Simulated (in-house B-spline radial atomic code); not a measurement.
# Ar⁺: ionisation energy by several methods

Wanted: one ionisation energy, Ar⁺ to configuration [Ne] 3s2 3p4, up the ladder of functionals.

The numbers are computed with in-house B-spline radial atomic code version 1 (non-relativistic, several functionals, spin-polarised, exact exchange averaged over the configuration; spherical all-electron atom at the radial basis limit), except any that are marked as measured or tabulated.

## 1. Starting point

| Item | Value |
| --- | --- |
| element | argon (Z = 18) |
| charge | +1 |
| electrons | 17 |
| configuration | [Ne] 3s2 3p5 |
| nucleus | point |

Outer shells as boxes (Hund's rule):

[Ne] 3s2 3p5
```
[Ne] core
3s [↑↓]
3p [↑↓][↑↓][↑ ]
```

Where spins are not typed, each open shell is filled with up spins first.

## 2. M06-2X, a global hybrid

The run's settings:

```ini
Z = 18
electrons = 17.0
configuration = [Ne] 3s2 3p5
hamiltonian = nr
method = m062x
spin_polarised = True
exact_exchange = averaged over the configuration
```

Run with:

```sh
$ python run_scf.py task.json out
```

The settings of every run stand in task.json; they run in order.

## 3. HSE06, a range-separated hybrid

Changes to the settings of step 2:

```diff
@@ -4,3 +4,3 @@
 hamiltonian = nr
-method = m062x
+method = hse06
 spin_polarised = True
```

## 4. BHandHLYP, a global hybrid

Changes to the settings of step 3:

```diff
@@ -4,3 +4,3 @@
 hamiltonian = nr
-method = hse06
+method = bhandhlyp
 spin_polarised = True
```

## 5. ωB97X, a range-separated hybrid

Changes to the settings of step 4:

```diff
@@ -4,3 +4,3 @@
 hamiltonian = nr
-method = bhandhlyp
+method = wb97x
 spin_polarised = True
```

## 6. TPSSh, a global hybrid

Changes to the settings of step 5:

```diff
@@ -4,3 +4,3 @@
 hamiltonian = nr
-method = wb97x
+method = tpssh
 spin_polarised = True
```

## 7. CAM-B3LYP, a range-separated hybrid

Changes to the settings of step 6:

```diff
@@ -4,3 +4,3 @@
 hamiltonian = nr
-method = tpssh
+method = camb3lyp
 spin_polarised = True
```

**Question.** The tabulated ionisation energy is 27.6297 ± 0.00012 eV (measured; NIST Atomic Spectra Database). What does each method give, and which comes nearest?

As calculated:

| method | rung | total energy (hartree) | ΔSCF (eV) | −ε highest (eV) | ΔSCF less tabulated (eV) |
| --- | --- | --- | --- | --- | --- |
| M06-2X | global hybrid | -526.9739 | 27.654 | 25.185 (3p down) | +0.024 |
| BHandHLYP | global hybrid | -526.9798 | 27.545 | 24.952 (3p down) | -0.084 |
| TPSSh | global hybrid | -526.9796 | 27.735 | 22.352 (3p down) | +0.105 |
| HSE06 | range-separated hybrid | -526.8265 | 27.683 | 22.917 (3p down) | +0.053 |
| ωB97X | range-separated hybrid | -526.9732 | 27.697 | 26.001 (3p down) | +0.068 |
| CAM-B3LYP | range-separated hybrid | -526.9904 | 27.750 | 24.885 (3p down) | +0.121 |

**Reading.** Against the tabulated ionisation energy, 27.6297 ± 0.00012 eV (measured; NIST Atomic Spectra Database), the best here is M06-2X (+0.024 eV) and the worst CAM-B3LYP (+0.121 eV, or 0.44 %). These runs lack relativity altogether, which can outweigh the gaps between the methods, so the nearest may be so by luck. Open shells are averaged (over orientations, and over spins where the run is restricted), while tables refer to the lowest levels.

**Sources of the measured values.**

From NIST Atomic Spectra Database: ionisation energy of Ar⁺ 27.6297 eV.

Cost: 6 timed runs behind this took 0.13 to 0.32 s of wall time each (median 0.21 s), on one thread (processor not recorded).
